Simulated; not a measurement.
# Ca2Si(110) (Fm-3m bulk, slab 10 Å thick): simulated STM

The task: relax Ca2Si(110) (Fm-3m bulk, slab 10 Å thick) and compute the vacuum tail of its states by energy, as an STM tip samples it.

Computed with an electronic-structure code (DFT PBE, scalar-relativistic, plane waves, PAW, unless a step's input says otherwise).

### 1 The starting structure

Symmetry: Pmmm, No. 47, orthorhombic system. The conventional cell has a = 5.070 Å, b = 7.170 Å, c = 28.141 Å, α = 90.00°, β = 90.00°, γ = 90.00°. Around Ca (site symmetry m) lie 3 Si at 3.10 Å. Si (site symmetry mm2) has 6 Ca at 3.10 Å as nearest neighbours. Ca (site symmetry m) has 4 Si at 3.10 Å as nearest neighbours. Si (site symmetry mm2) is surrounded by 8 Ca at 3.10 Å. Ca (site symmetry m2m) has 4 Si at 3.10 Å as nearest neighbours. Around Si (site symmetry mmm) lie 8 Ca at 3.10 Å.

Structure file:

```cif
data_structure
_symmetry_space_group_name_H-M 'P 1'
_symmetry_Int_Tables_number 1
_cell_length_a 5.0703
_cell_length_b 7.1705
_cell_length_c 28.1406
_cell_angle_alpha 90.000
_cell_angle_beta 90.000
_cell_angle_gamma 90.000
_cell_volume 1023.09
loop_
_atom_site_label
_atom_site_type_symbol
_atom_site_fract_x
_atom_site_fract_y
_atom_site_fract_z
_atom_site_occupancy
Ca1 Ca 0.00000 0.25000 0.31982 1
Ca2 Ca 0.00000 0.75000 0.31982 1
Si1 Si 0.50000 0.50000 0.31982 1
Ca3 Ca 0.50000 0.75000 0.40991 1
Ca4 Ca 0.50000 0.25000 0.40991 1
Si2 Si 0.00000 0.00000 0.40991 1
Ca5 Ca 0.00000 0.25000 0.50000 1
Ca6 Ca 0.00000 0.75000 0.50000 1
Si3 Si 0.50000 0.50000 0.50000 1
Ca7 Ca 0.50000 0.75000 0.59009 1
Ca8 Ca 0.50000 0.25000 0.59009 1
Si4 Si 0.00000 0.00000 0.59009 1
Ca9 Ca 0.00000 0.25000 0.68018 1
Ca10 Ca 0.00000 0.75000 0.68018 1
Si5 Si 0.50000 0.50000 0.68018 1
```

Slab cut from the bulk at the bulk's listed lattice constants, lower half held.

### 2 Relaxing the atoms

File input.yaml:

```yaml
crystal:
  lattice:
    - [5.07028488, 0.0, 0.0]
    - [0.0, 7.17046564, 0.0]
    - [0.0, 0.0, 28.1405696894]
  atoms:
    - { symbol: Ca, position: [0.0, 0.25, 0.3198229495] }
    - { symbol: Ca, position: [0.0, 0.75, 0.3198229495] }
    - { symbol: Si, position: [0.5, 0.5, 0.3198229495] }
    - { symbol: Ca, position: [0.5, 0.75, 0.4099114698] }
    - { symbol: Ca, position: [0.5, 0.25, 0.4099114698] }
    - { symbol: Si, position: [0.0, 0.0, 0.4099114698] }
    - { symbol: Ca, position: [0.0, 0.25, 0.5] }
    - { symbol: Ca, position: [0.0, 0.75, 0.5] }
    - { symbol: Si, position: [0.5, 0.5, 0.5] }
    - { symbol: Ca, position: [0.5, 0.75, 0.5900885302] }
    - { symbol: Ca, position: [0.5, 0.25, 0.5900885302] }
    - { symbol: Si, position: [0.0, 0.0, 0.5900885302] }
    - { symbol: Ca, position: [0.0, 0.25, 0.6801770505] }
    - { symbol: Ca, position: [0.0, 0.75, 0.6801770505] }
    - { symbol: Si, position: [0.5, 0.5, 0.6801770505] }
basis:
  ecutwfc: 420.0
  fft_grid_basis: typed
kpoints:
  mp_grid: { grid: [5, 4, 1] }
hamiltonian:
  xc: pbe
  pseudopotentials: { kind: paw }
scf:
  occupations: { method: gaussian, width: 0.1 }
output:
  forces: true
  eigenvalues: true
efield:
  axis: 3
  dipole_correction: true
  ramp_width: 0.04
relax:
  adjacent_minimum: "off"
  f_tol: 0.04
  max_steps: 40
  constraints: [{ sites: [0, 1, 2, 3, 4, 5] }]
```

Started as:

```sh
$ dft run input.yaml --threads 2 --pin off --max-ram 4423MiB --backend cpu --events-out ev --progress --plain --runs-dir out
```

Output:

```text
Warning: RAYON_NUM_THREADS=2 ignored (pool sized by the plan → 2); use --threads N
Engine: dft, aarch64-unknown-linux-gnu
Pseudopotentials: kind: paw
Pseudopotential: Ca, paw, valence charge 10, recommended cutoff 420 eV (normal), Ca.paw
Pseudopotential: Si, paw, valence charge 4, recommended cutoff 420 eV (normal), Si.paw
Functional definition: PBE
  parameter kappa = 0.804
  parameter beta = 0.06672455060314922
  exchange = pbe_x(kappa = kappa, mu = beta*pi^2/3)
  correlation = pbe_c(beta = beta)
Crystal: 15 atoms, lattice volume = 1023.087 Å³
Basis set: ecut = 420 eV, 20025 PW (Γ), exchange–correlation on 72×96×384 points (8 copies of the dense FFT grid, shifted against one another)
Bands: 75, of which v1, the nominal top of the filled ones, is band 60 counted from 1 (59 counted from 0)
Symmetry: 4 space group operations
k-points: 9 of 20
Non-local potential: Ca, projectors of the file, l = 0: 3, l = 1: 2, l = 2: 2
Non-local potential: Si, projectors of the file, l = 0: 2, l = 1: 2, l = 2: 2
PAW form: soft (Blöchl's): semilocal exchange-correlation on the pseudo side does not see the compensation charge
PAW one-centre angular grid: Ca, 110 points (default); XC on 64 Gauss nodes
PAW one-centre angular grid: Si, 110 points (default); XC on 64 Gauss nodes
Initial density: superposition of atomic densities (neutral atoms: chi_scale 0, normalization atom), corrected by the library's trained network
Initial wavefunctions: pseudopotential atomic-orbital guess
Functional: x = pbe(κ = 0.804, μ = 0.2195149727645171), c = pbe(β = 0.06672455060314922)
SCF iter   1: F=—  HF=-21350.906606 eV  |F-HF|=—  |Δ(HF+E_count)|=         —  Δρ=1.83e-3  dr2=1.66e-1  ethr=1.77e-3  p=0.000 e·Å  D=2.62e-14 V/Å  ΔV_dip=-0.00 eV  dr2_dipole=1.00e-10  V_vac-E_F(+/−)=3.36/3.36 eV  ⟨swp⟩=16.3  Hψ=4439  notcnv=0
efield: sawtooth ramp at fractional position 0.9800 (placed from the atoms, in the widest stretch of the axis that holds none; the zero of the levels goes with the place), width 0.0400; the density the first Hamiltonian is built on has a dipole p = 0.000 e·Å; the dipole correction subtracts the counter field D = 2.62e-14 V/Å, which shifts the + side's vacuum level by -0.00 eV against the − side's; the planar-averaged density in the ramp window peaks in size at 7.5e-7 e/Å³
preconditioner: auto → LDOS  [insulator: Δε(μ)=0.261 eV  Ē_g=3.916 eV  σ=0.100 eV  W_gap=0.91  n_scr=130 (ndim 8)  ℏωp=7.3 eV  f_vac=0.488  D(μ)=0.48/eV (n_scr^D=2)  ε∞_Penn≈4.5  β→1.0]
SCF iter   2: F=—  HF=-21350.918742 eV  |F-HF|=—  |Δ(HF+E_count)|=   1.21e-2  Δρ=1.42e-3  dr2=8.44e-2  ethr=1.38e-4  p=0.000 e·Å  D=1.67e-5 V/Å  ΔV_dip=-0.00 eV  dr2_dipole=3.02e-12  V_vac-E_F(+/−)=3.38/3.38 eV  ⟨swp⟩=2.2  Hψ=1295  notcnv=0  defer=71
SCF iter   3: F=—  HF=-21350.909441 eV  |F-HF|=—  |Δ(HF+E_count)|=   9.30e-3  Δρ=6.98e-4  dr2=3.70e-2  ethr=7.04e-5  p=0.000 e·Å  D=8.29e-7 V/Å  ΔV_dip=-0.00 eV  dr2_dipole=3.57e-9  V_vac-E_F(+/−)=3.36/3.36 eV  ⟨swp⟩=2.0  Hψ=1100  notcnv=0  defer=71
SCF iter   4: F=—  HF=-21350.905968 eV  |F-HF|=—  |Δ(HF+E_count)|=   3.47e-3  Δρ=2.87e-4  dr2=3.01e-3  ethr=3.08e-5  p=-0.000 e·Å  D=-1.01e-6 V/Å  ΔV_dip=0.00 eV  dr2_dipole=3.84e-13  V_vac-E_F(+/−)=3.35/3.35 eV  ⟨swp⟩=2.0  Hψ=766  notcnv=0  defer=44
SCF iter   5: F=—  HF=-21350.905921 eV  |F-HF|=—  |Δ(HF+E_count)|=   4.70e-5  Δρ=8.52e-5  dr2=3.45e-4  ethr=2.51e-6  p=-0.000 e·Å  D=-1.04e-6 V/Å  ΔV_dip=0.00 eV  dr2_dipole=1.26e-10  V_vac-E_F(+/−)=3.34/3.34 eV  ⟨swp⟩=2.0  Hψ=1051  notcnv=0  defer=44
SCF iter   6: F=-21350.905975 eV  HF=-21350.905974 eV  |F-HF|=1.13e-6  |Δ(HF+E_count)|=   5.30e-5  Δρ=2.93e-5  dr2=2.55e-5  ethr=3.33e-8  p=-0.000 e·Å  D=-1.01e-6 V/Å  ΔV_dip=0.00 eV  dr2_dipole=3.85e-11  V_vac-E_F(+/−)=3.34/3.34 eV  ⟨swp⟩=15.9  Hψ=3974  notcnv=0
SCF 1 converged in 6 iterations: F = -21350.905975 eV  dr2 = 2.55e-5
relax step   1: F+E_penalty+E_count = -21350.90597500 eV  Δ(F+E_penalty+E_count) = +0.000e0 eV  max|allowed force component| = 7.817e-1 eV/Å  Δτ_max = 0.0000 Å  (6 SCF iters, dr2 threshold 4.00e-5 eV, accepted)
[... 13 lines left out ...]
relax step   2: F+E_penalty+E_count = -21351.01023528 eV  Δ(F+E_penalty+E_count) = -1.043e-1 eV  max|allowed force component| = 4.075e-1 eV/Å  Δτ_max = 0.1921 Å  (7 SCF iters, dr2 threshold 3.82e-5 eV, accepted)
[... 9 lines left out ...]
relax step   3: F+E_penalty+E_count = -21351.04185704 eV  Δ(F+E_penalty+E_count) = -3.162e-2 eV  max|allowed force component| = 2.970e-2 eV/Å  Δτ_max = 0.0596 Å  (6 SCF iters, dr2 threshold 1.04e-5 eV, accepted)
[... 8 lines left out ...]
relax step   4: F+E_penalty+E_count = -21351.04186379 eV  Δ(F+E_penalty+E_count) = -6.748e-6 eV  max|allowed force component| = 2.972e-2 eV/Å  Δτ_max = 0.0000 Å  (4 SCF iters, accepted)
SCF converged after 4 iterations
Free energy (F): -21351.041864 eV
Harris-Foulkes:  -21351.041864 eV  (|F-HF|=9.25e-8)
Internal energy: -21351.039938 eV  (E = F + TS)
E sigma→0 (E₀):  -21351.040901 eV
Entropy (-TS):   -0.001926 eV (-0.128 meV/atom)
Fermi energy:    0.802999 eV
Dipole field:    D = 0.005479 V/Å  (p = 0.030976 e·Å, saw-weighted, corrected)
Work function:   Φ+ = 3.1729 eV   Φ− = 3.3271 eV
Levels:          The Fermi level and band energies are counted from a zero that moves with the ramp; work functions are not
--- Per-component energies (eV) ---
  E_band       = -2164.875922
  E_kinetic    = 2962.741828
  E_local      = -60794.896916  (includes V_loc(G=0)·N_el)
  E_nonlocal   = 765.131021
  E_hartree    = 28746.099046
  E_xc         = -1639.407745
  E_vxc        = -1933.585136  (∫ρ·V_xc dr)
  E_paw        = -11145.959025  (= ΣΔE_a)
  E_vpaw       = -656.460784  (= ΣTr[D̂ρ^β])
  E_aug_tail   = -0.000029  (compensation charges beyond the density's cutoff)
  E_efield     = 0.000085  (sawtooth field / dipole correction)
  E_vefield    = 0.006579  (∫n·V_field dr)
  E_ewald      = 19755.251797
  E_smearing   = -0.001926  (= −TS)
  E_closure    = 0.000000  (closes the sum)
  Σ components = -21351.041864   (vs F -21351.041864, Δ=0.00e0)
--- Forces (eV/Å), atoms counted from 1 ---
  atom   1  Ca    -0.00000000     0.78232382     0.05228088
  atom   2  Ca     0.00000000    -0.78232382     0.05228088
  atom   3  Si    -0.00000000     0.00000000     0.31354025
  atom   4  Ca     0.00000000    -0.18589733    -0.10090051
  atom   5  Ca    -0.00000000     0.18589733    -0.10090051
  atom   6  Si     0.00000000    -0.00000000    -0.21112258
  atom   7  Ca    -0.00000000     0.01711300    -0.00411318
  atom   8  Ca     0.00000000    -0.01711300    -0.00411318
  atom   9  Si     0.00000000    -0.00000000    -0.01877860
  atom  10  Ca    -0.00000000    -0.02649282     0.01398720
  atom  11  Ca     0.00000000     0.02649282     0.01398720
  atom  12  Si    -0.00000000     0.00000000     0.02842145
  atom  13  Ca    -0.00000000     0.02971759    -0.01569766
  atom  14  Ca     0.00000000    -0.02971759    -0.01569766
  atom  15  Si    -0.00000000    -0.00000000    -0.00325099
  max |Σ_I F_I| component: 7.70e-5 eV/Å
--- Band table (eV; the first three rows and the last of 9) ---
  k-point 0: bands = ["-40.9340", "-40.9198", "-40.8281", "-40.8086", "-40.4085", "-40.3941", "-40.2092", "-40.1949", "-40.1444", "-40.1299", "-22.0967", "-22.0145", "-22.0145", "-21.9390", "-21.9134", "-21.8698", "-21.8578", "-21.8497", "-21.8272", "-21.7618", "-21.7351", "-21.7227", "-21.5198", "-21.4518", "-21.4372", "-21.4294", "-21.4150", "-21.3403", "-21.3107", "-21.2475", "-21.2359", "-21.2284", "-21.2158", "-21.2079", "-21.1785", "-21.1682", "-21.1585", "-21.1469", "-21.1317", "-21.0672", "-6.1332", "-5.8463", "-5.4522", "-5.2669", "-5.2034", "-1.4340", "-1.1519", "-0.9216", "-0.8234", "-0.6479", "-0.2696", "-0.0428", "-0.0007", "0.0260", "0.0862", "0.0952", "0.2326", "0.2855", "0.4278", "0.4699", "0.9146", "1.1404", "1.2496", "1.6022", "2.0361", "2.1345", "2.1850", "2.2373", "2.4079", "2.4554", "2.7014", "2.8377", "2.9852", "3.0232", "3.0508"]
[... 3 lines left out ...]
--- Relaxed structure (4 steps of the walk, 4 accepted, 0 SCFs on fresh bases) ---
  F+E_penalty+E_count = -21351.04186379 eV   max|allowed force component| = 2.972e-2 eV/Å
  atoms:
    - { symbol: Ca, position: [0.0, 0.25000000000000006, 0.3198229495] }
    - { symbol: Ca, position: [0.0, 0.7500000000000001, 0.3198229495] }
    - { symbol: Si, position: [0.5, 0.5000000000000001, 0.3198229495] }
    - { symbol: Ca, position: [0.5, 0.7500000000000001, 0.4099114698] }
    - { symbol: Ca, position: [0.5, 0.25000000000000006, 0.4099114698] }
    - { symbol: Si, position: [0.0, 0.0, 0.4099114698] }
    - { symbol: Ca, position: [-1.7270302422582912e-19, 0.2521999089713252, 0.5004833460893812] }
    - { symbol: Ca, position: [1.7270302422582753e-19, 0.7478000910286748, 0.5004833460893812] }
    - { symbol: Si, position: [0.5, 0.5000000000000001, 0.5000152750569437] }
    - { symbol: Ca, position: [0.5, 0.7489390733719935, 0.5899379277604019] }
    - { symbol: Ca, position: [0.5, 0.25106092662800655, 0.5899379277604019] }
    - { symbol: Si, position: [-2.8298563937269157e-33, 6.446208793951304e-34, 0.5921493901956479] }
    - { symbol: Ca, position: [-1.358965943779339e-18, 0.26731064864003956, 0.678115287203021] }
    - { symbol: Ca, position: [1.3589659437793294e-18, 0.7326893513599606, 0.678115287203021] }
    - { symbol: Si, position: [0.5, 0.5000000000000001, 0.6763535426022788] }
```

Run time: 4.5 min. Hardware: 2 threads of Arm Neoverse N1, shared host; peak memory 1.4 GiB.

Step by step:

```
step  energy from step 1 (eV/cell)  largest force component (eV/Å)
   1                        0.0000                          0.7817
   2                       -0.1043                          0.4075
   3                       -0.1359                          0.0297
   4                       -0.1359                          0.0297
```

Step 1 is the start.

A dipole layer in the vacuum cancels the field that periodic copies would set up if the slab's two faces differ.

Atoms 1, 2, 3, 4, 5, 6 (counted from 1; the input counts from 0) are held at their places.

From the log: gap on the mesh 0.28 eV (a mesh can miss band crossings, so it may be none); dipole along +c 0.031 e·Å per cell.

(Part 1 of 2 ends here.)
